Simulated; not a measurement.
# Rb2YInI6: normal modes, part 2 of 2

The task, for Rb2YInI6: relax the cell and get the zone-centre phonons.

DFT PBEsol, scalar-relativistic, plane waves, PAW. The steps go on from the part before.

**5. The reference: the undisturbed cell on the scan's mesh**

input.yaml reads:

```yaml
crystal:
  lattice:
    - [0.0, 6.2108894325, 6.2108894325]
    - [6.2108894325, 0.0, 6.2108894325]
    - [6.2108894325, 6.2108894325, 0.0]
  atoms:
    - { symbol: Rb, position: [0.75, 0.75, 0.75] }
    - { symbol: Rb, position: [0.25, 0.25, 0.25] }
    - { symbol: "Y", position: [0.0, 0.0, 0.0] }
    - { symbol: In, position: [0.5, 0.5, 0.5] }
    - { symbol: I, position: [0.7601960277, 0.2398039723, 0.2398039723] }
    - { symbol: I, position: [0.2398039723, 0.2398039723, 0.7601960277] }
    - { symbol: I, position: [0.2398039723, 0.7601960277, 0.7601960277] }
    - { symbol: I, position: [0.2398039723, 0.7601960277, 0.2398039723] }
    - { symbol: I, position: [0.7601960277, 0.2398039723, 0.7601960277] }
    - { symbol: I, position: [0.7601960277, 0.7601960277, 0.2398039723] }
basis:
  ecutwfc: 420
kpoints:
  mp_grid: { grid: [4, 4, 4] }
hamiltonian:
  xc: pbesol
scf:
  occupations: { method: gaussian, width: 0.05 }
output:
  forces: true
  stress: true
  eigenvalues: true
```

Started as:

```sh
$ dft run input.yaml --threads 2 --pin off --max-ram 5120MiB --backend cpu --events-out ev --progress --plain --runs-dir out
```

The log of the run, shortened:

```text
Warning: RAYON_NUM_THREADS=2 ignored (pool sized by the plan → 2); use --threads N
[...]
Pseudopotentials: kind: paw
Pseudopotential: Rb, paw, valence charge 9, recommended cutoff 420 eV (normal), Rb.paw
Pseudopotential: Y, paw, valence charge 11, recommended cutoff 420 eV (normal), Y.paw
Pseudopotential: In, paw, valence charge 13, recommended cutoff 420 eV (normal), In.paw
Pseudopotential: I, paw, valence charge 17, recommended cutoff 420 eV (normal), I.paw
Functional definition: PBEsol
[...]
Crystal: 10 atoms, lattice volume = 479.172 Å³
Basis set: ecut = 420 eV, 9377 PW (Γ), exchange–correlation on 120×120×120 points (8 copies of the dense FFT grid, shifted against one another)
Bands: 87, of which v1, the nominal top of the filled ones, is band 72 counted from 1 (71 counted from 0)
Symmetry: 48 space group operations
[...]
SCF iter   8: F=-60360.092762 eV  HF=-60360.092762 eV  |F-HF|=1.83e-9  |Δ(HF+E_count)|=   2.36e-8  Δρ=1.32e-6  dr2=1.13e-8  ethr=6.94e-11  ⟨swp⟩=5.0  Hψ=2162  notcnv=0
[...]
SCF converged after 8 iterations
Free energy (F): -60360.092762 eV
[...]
E sigma→0 (E₀):  -60360.092762 eV
Fermi energy:    5.093038 eV
[...]
--- Forces (eV/Å), atoms counted from 1 ---
  atom   1  Rb    -0.00000000     0.00000000     0.00000000
  atom   2  Rb     0.00000000     0.00000000    -0.00000000
  atom   3  Y      0.00000000     0.00000000     0.00000000
  atom   4  In     0.00000000    -0.00000000     0.00000000
  atom   5  I     -0.00071789    -0.00000000     0.00000000
  atom   6  I      0.00000000    -0.00000000    -0.00071789
  atom   7  I      0.00071789     0.00000000     0.00000000
  atom   8  I      0.00000000    -0.00071789     0.00000000
[...]
--- Stress (GPa, compression-positive) ---
       -0.002503      -0.000000       0.000000
        0.000000      -0.002503      -0.000000
       -0.000000       0.000000      -0.002503
  P = ⅓ Tr σ = -0.0025 GPa (-0.025 kbar)
--- Band table (eV; the first three rows and the last of 8) ---
[...]
```

It took 20 s on 2 threads of Intel Xeon at 2.50GHz (Skylake/Cascade Lake), shared host; peak memory 1 GiB.

Reference values: F = -60360.0928 eV; pressure 0.00 GPa; largest force 0.001 eV/Å; gap on the mesh 2.13 eV.

**6. Changed: occupations.method tetrahedron, scf.algorithm density_mixing, width left out**

Edit input.yaml of step 5 so:

```diff
@@ -23,6 +23,7 @@
 scf:
-  occupations: { method: gaussian, width: 0.05 }
+  occupations: { method: tetrahedron }
+  algorithm: density_mixing
 output:
   forces: true
+  eigenvalues: true
   stress: true
-  eigenvalues: true
```

Started as:

```sh
$ dft run input.yaml --threads 2 --pin off --max-ram 5120MiB --backend cpu --events-out ev --progress --plain --runs-dir out
```

The log of the run, shortened:

```text
Warning: output.forces, output.stress, relax.cell or npt_langevin: where a Kohn–Sham band that disperses or a degenerate level is filled in part under the method tetrahedron, the forces or the stress that this run publishes need not agree with its energy (scf.occupations.method in the [...]
Warning: RAYON_NUM_THREADS=2 ignored (pool sized by the plan → 2); use --threads N
band count auto-derived: 88 (N_el = 144.0; filled up to band 72; 87 by the electrons, moments and atoms)
[...]
[... 6 set-up lines as earlier in the session ...]
[...]
Crystal: 10 atoms, lattice volume = 479.172 Å³
[...]
SCF converged after 8 iterations
Stability not checked: this state was not tested for a lower state beside it, because cold or Methfessel-Paxton smearing, or corrected tetrahedra, fill the levels in a way that the test cannot read (fill_not_monotonic; see scf.lower_state_search)
Free energy (F): -60360.092763 eV
[...]
E sigma→0 (E₀):  -60360.092763 eV
Fermi energy:    4.030463 eV
[...]
--- Forces (eV/Å), atoms counted from 1 ---
  atom   1  Rb     0.00000000    -0.00000000    -0.00000000
  atom   2  Rb     0.00000000    -0.00000000    -0.00000000
  atom   3  Y      0.00000000    -0.00000000     0.00000000
  atom   4  In     0.00000000    -0.00000000     0.00000000
  atom   5  I     -0.00072294    -0.00000000     0.00000000
  atom   6  I     -0.00000000     0.00000000    -0.00072294
  atom   7  I      0.00072294     0.00000000     0.00000000
  atom   8  I      0.00000000    -0.00072294    -0.00000000
[...]
--- Stress (GPa, compression-positive) ---
       -0.002504      -0.000000       0.000000
       -0.000000      -0.002504      -0.000000
        0.000000      -0.000000      -0.002504
  P = ⅓ Tr σ = -0.0025 GPa (-0.025 kbar)
--- Band table (eV; the first three rows and the last of 8) ---
[...]
```

Run time: 22 s. Hardware: 2 threads of Intel Xeon at 2.50GHz (Skylake/Cascade Lake), shared host; peak memory 1 GiB.

```
    run     ending       energy change  pressure (GPa)  gap (eV)  force (eV/Å)  cycles  time
 step 5  converged                   0             0.0      2.13          0.00       8  20 s
variant  converged  0.0 meV/atom (σ→0)             0.0      2.13          0.00       8  22 s
```

The changed input (smearing and solver) leaves the energy the same to the digits printed.

**7. Harmonic modes of this cell**

Edit input.yaml of step 5 so:

```diff
@@ -25,4 +25,8 @@
 output:
-  forces: true
-  stress: true
   eigenvalues: true
+phonons:
+  method: fd
+  supercell: [1, 1, 1]
+  amplitude: 0.02
+  eigenvectors: true
+  dielectric: false
```

Started as:

```sh
$ dft run input.yaml --threads 2 --pin off --max-ram 5120MiB --backend cpu --events-out ev --progress --plain --runs-dir out
```

The log of the run, shortened:

```text
Warning: RAYON_NUM_THREADS=2 ignored (pool sized by the plan → 2); use --threads N
[...]
[... 6 set-up lines as earlier in the session ...]
[...]
Crystal: 10 atoms, lattice volume = 479.172 Å³
Basis set: ecut = 420 eV, 9377 PW (Γ), exchange–correlation on 120×120×120 points (8 copies of the dense FFT grid, shifted against one another)
Bands: 87, of which v1, the nominal top of the filled ones, is band 72 counted from 1 (71 counted from 0)
[... 1 set-up line as earlier in the session ...]
k-points: 8 of 64
[...]
  atom   8  I      0.00000000    -0.00073406     0.00000000
[...]
--- Band table (eV; the first three rows and the last of 8) ---
[...]
--- Phonons: 5 displaced members + reference (amplitude 0.02 Å, Σ member SCF iterations 39) ---
  symmetry images taken by strict's conditions (phonons.symmetry_images: auto; settled by no image being taken that strict refuses)
  ASR residual: 4.225e-3 → 0.000e0 eV/Å²; symmetrization residual: 1.516e-3 eV/Å²
  largest component of a force at the reference: 7.3e-4 eV/Å
  ASR residual per site (eV/Å²): 2.55e-4 2.55e-4 4.23e-3 9.67e-4 2.14e-3 2.14e-3 2.14e-3 2.14e-3 2.14e-3 2.14e-3
  Γ frequencies (cm⁻¹): -29.28 -29.28 -29.28 -28.81 -28.81 -28.81 -26.29 -26.29 -26.29 0.00 0.00 0.00 8.95 8.95 8.95 36.46 36.46 36.46 46.26 46.26 46.26 94.09 94.09 94.09 106.57 106.57 128.04 160.69 160.69 160.69
  density of states and harmonic sums: on the 9×9×9 q-mesh, interpolated from the force constants of a 1×1×1 supercell (no non-analytic term)
  largest difference from the sums on the solved wave vectors: F 8.56e-1 eV, S 1.08e-3 and C_V 2.23e-4 eV/K
[...]
```

It took 4.5 min on 2 threads of Intel Xeon at 2.50GHz (Skylake/Cascade Lake), shared host; peak memory 1.4 GiB.

Wavenumbers in cm⁻¹, from the file of eigenvectors (i: imaginary; no LO–TO term): 1: 29i, 2: 29i, 3: 29i, 4: 29i, 5: 29i, 6: 29i, 7: 26i, 8: 26i, 9: 26i, 10: 0, 11: 0, 12: 0, 13: 9, 14: 9, 15: 9, 16: 36, 17: 36, 18: 36, 19: 46, 20: 46, 21: 46, 22: 94, 23: 94, 24: 94, 25: 107, 26: 107, 27: 128, 28: 161, 29: 161, 30: 161. Three modes near zero are the rigid translations.

**8. What came out**

The summary covers parts 1 to 2. Changes of volume or cell count from the first structure of part 1.

| quantity | value |
| --- | --- |
| relaxed cell (conventional) | a = 12.422 Å, b = 12.422 Å, c = 12.422 Å, α = 90.00°, β = 90.00°, γ = 90.00° |
| space group (0.01 Å) | Fm-3m (No. 225) |
| volume | 47.92 Å³/atom |
| formation energy (elements from runs with the same settings, not shown) | -1.19 eV/atom |
| modes | 30 from 29i to 161 cm⁻¹ |
| step 4, run with ecutwfc 600 eV (against step 3) | -0.8 meV/atom |
| step 6, run with occupations.method tetrahedron, scf.algorithm density_mixing, width left out (against step 5) | 0.0 meV/atom |

In words: The cell shrank by 7.1 % in volume on relaxing. 9 modes are unstable at this geometry, the strongest at 29i cm⁻¹. Spin-orbit coupling is left out, which matters for the bands of I.
